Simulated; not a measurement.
# C4H2F8: single points with varied inputs, part 2 of 2

Gaussian basis; the settings change from run to run. Earlier steps stand in the parts before.

### 6 B3LYP/def2-mTZVP

The input, in.yaml:

```yaml
crystal:
  periodic: [false, false, false]
  atoms:
    - {symbol: F, position_ang: [-0.302017, -0.235305, 2.197238]}
    - {symbol: C, position_ang: [0.102759, 0.820832, 1.459855]}
    - {symbol: F, position_ang: [-0.246333, 1.947254, 2.096933]}
    - {symbol: C, position_ang: [-0.617961, 0.784032, 0.102659]}
    - {symbol: F, position_ang: [-0.113375, 1.774223, -0.656743]}
    - {symbol: F, position_ang: [-1.923533, 1.040375, 0.306681]}
    - {symbol: C, position_ang: [-0.546803, -0.555341, -0.641679]}
    - {symbol: F, position_ang: [-1.263869, -0.433646, -1.790960]}
    - {symbol: C, position_ang: [0.854968, -1.036485, -1.018067]}
    - {symbol: F, position_ang: [1.497341, -0.180632, -1.801017]}
    - {symbol: F, position_ang: [0.768301, -2.199657, -1.654428]}
    - {symbol: F, position_ang: [1.588276, -1.224322, 0.087401]}
    - {symbol: H, position_ang: [1.188722, 0.792355, 1.348020]}
    - {symbol: H, position_ang: [-0.999176, -1.322784, -0.007193]}
basis:
  gaussian: {orbitals: def2-mTZVP}
hamiltonian: {xc: {name: B3LYP}}
```

Launch:

```bash
$ dft run in.yaml --threads 4 --pin off --events-out ev --progress --plain --max-ram 46080MiB --backend cpu
```

Log, cut to the lines that bear on the results:

```text
Functional definition: B3LYP
  name "B3LYP"
  cite "Stephens, Devlin, Chabalowski & Frisch, J. Phys. Chem. 98, 11623 (1994) doi:10.1021/j100096a001"
  cite "Becke, Phys. Rev. A 38, 3098 (1988) doi:10.1103/PhysRevA.38.3098"
  cite "Lee, Yang & Parr, Phys. Rev. B 37, 785 (1988) doi:10.1103/PhysRevB.37.785"
  cite "Vosko, Wilk & Nusair, Can. J. Phys. 58, 1200 (1980) doi:10.1139/p80-159"
[...]
1968 factors; their error is unknown
[...]
mean field -25925.43695247 eV, -952.7422351110 hartree, gradient 5.7e-5 eV, S^2 0.000000; 0 other end points of the search recorded, 0 dependent functions left out
reference -25925.43717427 eV, -952.7422432621 hartree; 49, 49 occupied and 185, 185 virtual orbitals, 1968 factors
Total energy: -25925.43717427 eV, -952.7422432621 hartree
```

It took 3.7 s on 4 threads of AMD EPYC 7R13, shared host.

### 7 wB97/cc-pVTZ

in.yaml: that of step 6 with these lines changed.

```diff
@@ -18,3 +18,3 @@
 basis:
-  gaussian: {orbitals: def2-mTZVP}
-hamiltonian: {xc: {name: B3LYP}}
+  gaussian: {orbitals: cc-pVTZ}
+hamiltonian: {xc: {name: wB97}}
```

Launch:

```bash
$ dft run in.yaml --threads 4 --pin off --events-out ev --progress --plain --max-ram 46080MiB --backend cuda --devices 0, --max-vram 37GiB
```

Log, cut to the lines that bear on the results:

```text
Functional definition: wB97
  name "wB97"
  cite "Chai & Head-Gordon, J. Chem. Phys. 128, 084106 (2008) doi:10.1063/1.2834918"
  cite "Becke, J. Chem. Phys. 107, 8554 (1997) doi:10.1063/1.475007"
[...]
  # The coefficients of nought are those of the uniform gas.
[...]
      + integral(e_c_pw_opposite_spin*poly(b97_u_opposite, 1, cos1, cos2, cos3, cos4))
1944 factors; their error is unknown
524 factors; integrals over basis functions are off by at most 1.3e-5 eV
[...]
mean field -25921.66905921 eV, -952.6037675878 hartree, gradient 4.1e-5 eV, S^2 0.000000; 0 other end points of the search recorded, 0 dependent functions left out
reference -25921.66905222 eV, -952.6037673308 hartree; 49, 49 occupied and 339, 339 virtual orbitals, 1944 factors
Total energy: -25921.66905222 eV, -952.6037673308 hartree
```

It took 3.8 s on 1 × H100 (card shared with other runs) with 4 threads of AMD EPYC 7R13, shared host; peak host memory 1 GiB.

### 8 BLYP/cc-pVTZ-DK

Set apart from the defaults: finite nuclei.

in.yaml: that of step 7 with these lines changed.

```diff
@@ -18,3 +18,4 @@
 basis:
-  gaussian: {orbitals: cc-pVTZ}
-hamiltonian: {xc: {name: wB97}}
+  gaussian: {orbitals: cc-pVTZ-DK, nuclear_model: gaussian}
+hamiltonian: {xc: {name: BLYP}}
+output: {forces: true}
```

Launched as before.

Log, cut to the lines that bear on the results:

```text
Functional definition: BLYP
  name "BLYP"
  cite "Becke, Phys. Rev. A 38, 3098 (1988) doi:10.1103/PhysRevA.38.3098"
  cite "Lee, Yang & Parr, Phys. Rev. B 37, 785 (1988) doi:10.1103/PhysRevB.37.785"
[...]
1948 factors; their error is unknown
[...]
mean field -25942.81625647 eV, -953.3809127527 hartree, gradient 3.0e-5 eV, S^2 0.000000; 0 other end points of the search recorded, 0 dependent functions left out
[...]
reference -25942.81654495 eV, -953.3809233544 hartree; 49, 49 occupied and 339, 339 virtual orbitals, 1948 factors
Total energy: -25942.81654495 eV, -953.3809233544 hartree
Relativity: scalar
Atom 0 at    -0.302017    -0.235305     2.197238 Å, force    -0.322671    -0.990422     0.718855 eV/Å
Atom 1 at     0.102759     0.820832     1.459855 Å, force     0.667882    -0.024366    -0.605354 eV/Å
[...]
Atom 4 at    -0.113375     1.774223    -0.656743 Å, force     0.495300     0.955584    -0.742499 eV/Å
Atom 5 at    -1.923533     1.040375     0.306681 Å, force    -1.265143     0.250924     0.213923 eV/Å
Atom 6 at    -0.546803    -0.555341    -0.641679 Å, force     0.176423    -0.283883     0.649652 eV/Å
Atom 7 at    -1.263869    -0.433646    -1.790960 Å, force    -0.664353     0.077658    -1.002787 eV/Å
Atom 8 at     0.854968    -1.036485    -1.018067 Å, force    -0.691066     0.232560     0.168867 eV/Å
Atom 9 at     1.497341    -0.180632    -1.801017 Å, force     0.657010     0.895346    -0.827427 eV/Å
Atom 10 at     0.768301    -2.199657    -1.654428 Å, force    -0.094186    -1.225010    -0.669586 eV/Å
Atom 11 at     1.588276    -1.224322     0.087401 Å, force     0.785979    -0.226770     1.140860 eV/Å
Atom 12 at     1.188722     0.792355     1.348020 Å, force     0.170664     0.005169    -0.013325 eV/Å
Atom 13 at    -0.999176    -1.322784    -0.007193 Å, force    -0.062697    -0.107697     0.087963 eV/Å
Dipole moment:     0.173495    -0.195363     0.123960 e Å
```

Run time: 2.1 s. Hardware: 1 × H100 (card shared with other runs) with 4 threads of AMD EPYC 7R13, shared host.

Largest force 1.404 eV/Å, dipole 1.39 D.

### 9 wPBEh/6-31G*

Set apart from the defaults: atoms shaken by 0.15 Å.

The input, in.yaml:

```yaml
crystal:
  periodic: [false, false, false]
  atoms:
    - {symbol: F, position_ang: [-0.353608, -0.162821, 2.240758]}
    - {symbol: C, position_ang: [0.399523, 0.894830, 1.485983]}
    - {symbol: F, position_ang: [-0.103064, 2.001717, 1.816427]}
    - {symbol: C, position_ang: [-0.734159, 0.614521, 0.234284]}
    - {symbol: F, position_ang: [-0.220227, 1.582635, -0.925052]}
    - {symbol: F, position_ang: [-2.079660, 0.818300, 0.449965]}
    - {symbol: C, position_ang: [-0.606361, -0.377147, -0.563029]}
    - {symbol: F, position_ang: [-1.046618, -0.390049, -1.729367]}
    - {symbol: C, position_ang: [1.075487, -1.012989, -1.022402]}
    - {symbol: F, position_ang: [1.570578, 0.128851, -1.789733]}
    - {symbol: F, position_ang: [0.556510, -2.113182, -1.524833]}
    - {symbol: F, position_ang: [1.835632, -1.305821, -0.172108]}
    - {symbol: H, position_ang: [1.312051, 0.978965, 1.583566]}
    - {symbol: H, position_ang: [-0.933562, -1.358552, -0.151612]}
basis:
  gaussian: {orbitals: "6-31G*"}
hamiltonian: {xc: {name: wPBEh}}
```

Launch:

```bash
$ dft run in.yaml --threads 4 --pin off --events-out ev --progress --plain --max-ram 46080MiB --backend cpu
```

Log, cut to the lines that bear on the results:

```text
Functional definition: wPBEh
  name "wPBEh"
  cite "Heyd, Scuseria & Ernzerhof, J. Chem. Phys. 118, 8207 (2003) doi:10.1063/1.1564060"
  cite "Krukau, Vydrov, Izmaylov & Scuseria, J. Chem. Phys. 125, 224106 (2006) doi:10.1063/1.2404663"
  cite "Heyd & Scuseria, J. Chem. Phys. 120, 7274 (2004) doi:10.1063/1.1668634"
  cite "Ernzerhof & Perdew, J. Chem. Phys. 109, 3313 (1998) doi:10.1063/1.476928"
  cite "Perdew, Burke & Ernzerhof, Phys. Rev. Lett. 77, 3865 (1996) doi:10.1103/PhysRevLett.77.3865"
  parent pbe
[...]
1800 factors; their error is unknown
122 factors; integrals over basis functions are off by at most 2.0e-7 eV
[...]
mean field -25883.70531134 eV, -951.2086255861 hartree, gradient 3.1e-5 eV, S^2 0.000000; 0 other end points of the search recorded, 0 dependent functions left out
reference -25883.70532747 eV, -951.2086261789 hartree; 49, 49 occupied and 135, 135 virtual orbitals, 1800 factors
Total energy: -25883.70532747 eV, -951.2086261789 hartree
```

Run time: 2.9 s. Hardware: 4 threads of AMD EPYC 7R13, shared host.

### 10 wB97X-V/x2c-TZVPPall

The input, in.yaml:

```yaml
crystal:
  periodic: [false, false, false]
  atoms:
    - {symbol: F, position_ang: [-0.302017, -0.235305, 2.197238]}
    - {symbol: C, position_ang: [0.102759, 0.820832, 1.459855]}
    - {symbol: F, position_ang: [-0.246333, 1.947254, 2.096933]}
    - {symbol: C, position_ang: [-0.617961, 0.784032, 0.102659]}
    - {symbol: F, position_ang: [-0.113375, 1.774223, -0.656743]}
    - {symbol: F, position_ang: [-1.923533, 1.040375, 0.306681]}
    - {symbol: C, position_ang: [-0.546803, -0.555341, -0.641679]}
    - {symbol: F, position_ang: [-1.263869, -0.433646, -1.790960]}
    - {symbol: C, position_ang: [0.854968, -1.036485, -1.018067]}
    - {symbol: F, position_ang: [1.497341, -0.180632, -1.801017]}
    - {symbol: F, position_ang: [0.768301, -2.199657, -1.654428]}
    - {symbol: F, position_ang: [1.588276, -1.224322, 0.087401]}
    - {symbol: H, position_ang: [1.188722, 0.792355, 1.348020]}
    - {symbol: H, position_ang: [-0.999176, -1.322784, -0.007193]}
basis:
  gaussian: {orbitals: x2c-TZVPPall}
hamiltonian: {xc: {name: wB97X-V}}
output: {forces: true}
```

Launch:

```bash
$ dft run in.yaml --threads 4 --pin off --events-out ev --progress --plain --max-ram 46080MiB --backend cuda --devices 0, --max-vram 37GiB
```

Log, cut to the lines that bear on the results:

```text
Functional definition: wB97X-V
  name "wB97X-V"
  cite "Mardirossian & Head-Gordon, Phys. Chem. Chem. Phys. 16, 9904 (2014) doi:10.1039/C3CP54374A"
  cite "Becke, J. Chem. Phys. 107, 8554 (1997) doi:10.1063/1.475007"
  cite "Vydrov & Van Voorhis, J. Chem. Phys. 133, 244103 (2010) doi:10.1063/1.3521275"
[...]
      + integral(e_c_pw_opposite_spin*poly(b97_u_opposite, cos0, cos1)) + vv10(b, c)
2086 factors; their error is unknown
414 factors; integrals over basis functions are off by at most 3.3e-6 eV
[...]
mean field -25939.50071529 eV, -953.2590688619 hartree, gradient 1.6e-5 eV, S^2 0.000000; 0 other end points of the search recorded, 0 dependent functions left out
[...]
reference -25939.50071383 eV, -953.2590688081 hartree; 49, 49 occupied and 351, 351 virtual orbitals, 2086 factors
Total energy: -25939.50071383 eV, -953.2590688081 hartree
Relativity: scalar
[...]
Atom 4 at    -0.113375     1.774223    -0.656743 Å, force     0.124861     0.219387    -0.177033 eV/Å
Atom 5 at    -1.923533     1.040375     0.306681 Å, force    -0.287468     0.051902     0.054126 eV/Å
Atom 6 at    -0.546803    -0.555341    -0.641679 Å, force     0.020830    -0.118920     0.247366 eV/Å
Atom 7 at    -1.263869    -0.433646    -1.790960 Å, force    -0.141845     0.038986    -0.255412 eV/Å
Atom 8 at     0.854968    -1.036485    -1.018067 Å, force    -0.169133     0.066828     0.026524 eV/Å
Atom 9 at     1.497341    -0.180632    -1.801017 Å, force     0.149002     0.222507    -0.183834 eV/Å
Atom 10 at     0.768301    -2.199657    -1.654428 Å, force    -0.025750    -0.273880    -0.146145 eV/Å
Atom 11 at     1.588276    -1.224322     0.087401 Å, force     0.161083    -0.034872     0.269674 eV/Å
Atom 12 at     1.188722     0.792355     1.348020 Å, force     0.014007     0.003854     0.003512 eV/Å
Atom 13 at    -0.999176    -1.322784    -0.007193 Å, force    -0.012078    -0.014733     0.002621 eV/Å
Dipole moment:     0.194388    -0.216271     0.143552 e Å
```

Run time: 6.5 s. Hardware: 1 × H100 (card shared with other runs) with 4 threads of AMD EPYC 7R13, shared host; peak host memory 1.2 GiB.

Largest force 0.332 eV/Å, dipole 1.56 D.

### 11 The runs in one table

```
               level  charge  multiplicity  geometry  functions  energy (eV)   time
rPW86-PBE/def2-TZVPP       0             1    shaken        400   -25970.024  2.5 s
      wB97X-V/STO-3G       0             1   relaxed         62   -25542.066   30 s
       SVWN5/cc-pVTZ       0             1    shaken        388   -25747.328  4.3 s
        BLYP/pcseg-2       0             3    shaken        388   -25914.723  3.9 s
    B3LYP/def2-mTZVP       0             1   relaxed        234   -25925.437  3.7 s
        wB97/cc-pVTZ       0             1   relaxed        388   -25921.669  3.8 s
     BLYP/cc-pVTZ-DK       0             1   relaxed        388   -25942.817  2.1 s
        wPBEh/6-31G*       0             1    shaken        184   -25883.705  2.9 s
wB97X-V/x2c-TZVPPall       0             1   relaxed        400   -25939.501  6.5 s
```

### 12 Summary of results

What follows sums up all 2 parts.

```
                                         quantity                   value
                                             runs                       9
                                         quickest  BLYP/cc-pVTZ-DK, 2.1 s
                                          slowest    wB97X-V/STO-3G, 30 s
spread of total energies, same state and geometry                400.8 eV
                  dipole, same state and geometry          0.78 to 1.56 D
```

In words: wB97X-V/STO-3G took 14 times as long as BLYP/cc-pVTZ-DK. The jobs differ in tasks and options as well as level. The totals spread over 401 eV; they can't be compared across methods or bases. At the PBE0-D4/def2-TZVP geometry and in the same state, the sound runs without point charges leave forces up to 4.42 eV/Å (wB97X-V/STO-3G), against 13.5 eV/Å where the atoms were moved. At that geometry and state the dipole changes by 101 % between the lowest and highest value.
